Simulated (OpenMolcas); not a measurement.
# V³⁺ among point charges: CASSCF and CASPT2 levels and susceptibility, part 2 of 2

How does a field of 6 point charges split the states of V³⁺, and what χT follows?

OpenMolcas 26.06; ANO-RCC-VDZP, DKH2, active space 2 electrons in 5 orbitals (3d), orbitals: per spin and parity. Surroundings: 6 point charges of -1 e arranged as an octahedron (Oh), 1.68 Å from the ion.

**6. CASPT2: IPEA 0.25, imaginary shift 0.1 (closed shells correlated: 3s 3p)**

The input, a.inp:

```
>>> COPY JOB001 $Project.JobIph
&CASPT2
Multistate=10 1 2 3 4 5 6 7 8 9 10
NoMult
Frozen=2 3
IPEA=0.25
Imaginary=0.1
MaxIter=60
WThr=0.0 0.3 0.05
PrWF=0.5
NoMix
>>> COPY JOB002 $Project.JobIph
&CASPT2
Multistate=15 1 2 3 4 5 6 7 8 9 10 11 12 13 14 15
NoMult
Frozen=2 3
IPEA=0.25
Imaginary=0.1
MaxIter=60
WThr=0.0 0.3 0.05
PrWF=0.5
NoMix
```

The log of the run:

```text
Orbital specifications:
      -----------------------

      Symmetry species                           1   2
                                                ag  au
      Frozen orbitals                            2   3
      Inactive orbitals                          1   3
      Active orbitals                            5   0
      Secondary orbitals                         7  13
      Deleted orbitals                           0   0
      Number of basis functions                 15  19
Type of calculation                        SS-CASPT2
      Fock operator                              state-specific
      IPEA shift                                 0.25
      Real shift                                 0.00
      Imaginary shift                            0.10
      The input orbitals will be transformed to quasi-canonical
Reference energy:        -952.0721658410
      E2 (Non-variational):      -0.2104284783
      Shift correction:          -0.0000841012
      E2 (Variational):          -0.2105125794
      Total energy:            -952.2826784204
      Residual norm:              0.0000003167
      Reference weight:           0.96216
      Contributions to the CASPT2 correlation energy
      Active & Virtual Only:         -0.0040082944
      One Inactive Excited:          -0.0710960943
      Two Inactive Excited:          -0.1353240896
Reference energy:        -952.0721658410
      E2 (Non-variational):      -0.2103803723
      Shift correction:          -0.0000839438
      E2 (Variational):          -0.2104643161
      Total energy:            -952.2826301571
      Residual norm:              0.0000003120
      Reference weight:           0.96218
      Contributions to the CASPT2 correlation energy
      Active & Virtual Only:         -0.0040012056
      One Inactive Excited:          -0.0710718070
      Two Inactive Excited:          -0.1353073597
::    CASPT2 Root  1     Total energy:   -952.28267842
::    CASPT2 Root  2     Total energy:   -952.28263016
::    CASPT2 Root  3     Total energy:   -952.28266603
::    CASPT2 Root  4     Total energy:   -952.25737114
::    CASPT2 Root  5     Total energy:   -952.25775164
::    CASPT2 Root  6     Total energy:   -952.25788313
::    CASPT2 Root  7     Total energy:   -952.22506038
::    CASPT2 Root  8     Total energy:   -952.20018824
::    CASPT2 Root  9     Total energy:   -952.20066510
::    CASPT2 Root 10     Total energy:   -952.20071445
Orbital specifications:
      -----------------------

      Symmetry species                           1   2
                                                ag  au
      Frozen orbitals                            2   3
      Inactive orbitals                          1   3
      Active orbitals                            5   0
      Secondary orbitals                         7  13
      Deleted orbitals                           0   0
      Number of basis functions                 15  19
Type of calculation                        SS-CASPT2
      Fock operator                              state-specific
      IPEA shift                                 0.25
      Real shift                                 0.00
      Imaginary shift                            0.10
      The input orbitals will be transformed to quasi-canonical
Reference energy:        -952.0055404141
      E2 (Non-variational):      -0.2225947993
      Shift correction:          -0.0001231327
      E2 (Variational):          -0.2227179320
      Total energy:            -952.2282583461
      Residual norm:              0.0000005083
      Reference weight:           0.95761
      Contributions to the CASPT2 correlation energy
      Active & Virtual Only:         -0.0088945999
      One Inactive Excited:          -0.0720567259
      Two Inactive Excited:          -0.1416434736
Reference energy:        -952.0055404141
      E2 (Non-variational):      -0.2229377454
      Shift correction:          -0.0001225767
      E2 (Variational):          -0.2230603221
      Total energy:            -952.2286007362
      Residual norm:              0.0000004347
      Reference weight:           0.95741
      Contributions to the CASPT2 correlation energy
      Active & Virtual Only:         -0.0090043444
      One Inactive Excited:          -0.0722510473
      Two Inactive Excited:          -0.1416823537
::    CASPT2 Root  1     Total energy:   -952.22825835
::    CASPT2 Root  2     Total energy:   -952.22860074
::    CASPT2 Root  3     Total energy:   -952.22837687
::    CASPT2 Root  4     Total energy:   -952.22333353
::    CASPT2 Root  5     Total energy:   -952.22335420
::    CASPT2 Root  6     Total energy:   -952.18405051
::    CASPT2 Root  7     Total energy:   -952.18398739
::    CASPT2 Root  8     Total energy:   -952.18421738
::    CASPT2 Root  9     Total energy:   -952.17771753
::    CASPT2 Root 10     Total energy:   -952.16945399
::    CASPT2 Root 11     Total energy:   -952.16950590
::    CASPT2 Root 12     Total energy:   -952.16945110
::    CASPT2 Root 13     Total energy:   -952.15230264
::    CASPT2 Root 14     Total energy:   -952.15240311
::    CASPT2 Root 15     Total energy:   -952.05559650
```

This run: 1.4 s of run time, 1 thread of Arm Neoverse V2, shared host.

SS-CASPT2: lowest energy less the reference's lowest, -0.2105 hartree; reference weights 0.948 to 0.964.

States without spin-orbit coupling:

| state | degeneracy | E (cm-1) | free-ion L (%) |
| --- | --- | --- | --- |
| 3T1 | 3 | 0 | F (98) |
| 3T2 | 3 | 5485 | F (100) |
| 1T2 | 3 | 11906 | D (84) |
| 3A2 | 1 | 12641 | F (100) |
| 1E | 2 | 13018 | D (69) |
| 3T1 | 3 | 18027 | P (98) |
| 1T2 | 3 | 21634 | G (84) |
| 1A1 | 1 | 23032 | G (94) |
| 1T1 | 3 | 24842 | G (100) |
| 1E | 2 | 28599 | G (69) |
| 1A1 | 1 | 49834 | S (94) |

With spin-orbit coupling:

| E (cm-1) | Degeneracy | Label | 2S+1 |
| --- | --- | --- | --- |
| 0 | 2 | E | 3 |
| 16 | 3 | T2 | 3 |
| 330 | 3 | T1 | 3 |
| 490 | 1 | A1 | 3 |
| 5560 | 1 | A2 | 3 |
| 5600 | 3 | T2 | 3 |
| 5720 | 3 | T1 | 3 |
| 5740 | 2 | E | 3 |
| 12080 | 3 | T2 | 1 |
| 12840 | 3 | T2 | 3 |
| 13190 | 2 | E | 1 |
| 17990 | 1 | A1 | 3 |
| 18110 | 3 | T1 | 3 |
| 18320 | 3 | T2 | 3 |
| 18320 | 2 | E | 3 |
| 21820 | 3 | T2 | 1 |
| 23220 | 1 | A1 | 1 |
| 25020 | 3 | T1 | 1 |
| 28790 | 2 | E | 1 |
| 50020 | 1 | A1 | 1 |

Powder χT (cm³ K/mol): 0.01 at 2 K, 0.03 at 5 K, 0.05 at 10 K, 0.10 at 20 K, 0.20 at 50 K, 0.37 at 100 K, 0.52 at 150 K, 0.66 at 200 K, 0.78 at 250 K, 0.88 at 300 K.

A ligand-field fit to the states below 45000 cm-1 gives 10Dq = 7437 cm-1, B = 907 cm-1 and C = 3689 cm-1 (C/B = 4.07), with a deviation of 497 cm-1.

**7. The methods side by side**

A. CASSCF
B. SS-CASPT2, IPEA 0.25, imaginary shift 0.1 (closed shells correlated: 3s 3p)

| method | ground state | first state of that spin (cm-1) | first gap with spin-orbit (cm-1) | χT at 300 K |
| --- | --- | --- | --- | --- |
| A | 3T1 | 3T2 5408 | 16.0 | 0.88 |
| B | 3T1 | 3T2 5485 | 16.0 | 0.88 |

**8. Outcome**

What follows sums up all 2 parts.

| quantity | value |
| --- | --- |
| method | SS-CASPT2, IPEA 0.25, imaginary shift 0.1 (closed shells correlated: 3s 3p) |
| spin-free ground state | 3T1, 3-fold in its orbital part |
| first state of the same spin within the active space | 3T2 at 5480 cm⁻¹ |
| lowest level | 2-fold E, g = 0.00, 0.00, 0.00 |
| next level | 16.0 cm⁻¹ |
| χT at 300 K | 0.88 cm³ K/mol |
| effective moment at 300 K | 2.65 μB |

Cost by method:

| method | time of its own steps | time with the reference |
| --- | --- | --- |
| A. CASSCF | 4.2 s | 4.2 s |
| B. SS-CASPT2, IPEA 0.25, imaginary shift 0.1, +3s 3p | 1.4 s | 5.6 s |

Times are of one thread on a shared host.

**Reading.** The spin-free ground state (3T1) comes to 98 % from free-ion F terms and keeps the highest spin of the shell. χT at 300 K is 0.88, against 1.00 cm³ K/mol for the spin alone, so spin-orbit coupling lowers it. A ligand-field fit to the states below 45000 cm-1 gives 10Dq = 7437 cm-1, B = 907 cm-1 and C = 3689 cm-1 (C/B = 4.07), with a deviation of 497 cm-1. CASPT2 does not keep the components of a term degenerate, and the means are used. The field of point charges can differ much from that of real complexes. Point charges carry no covalency, so the field is a model and not that of real ligands.
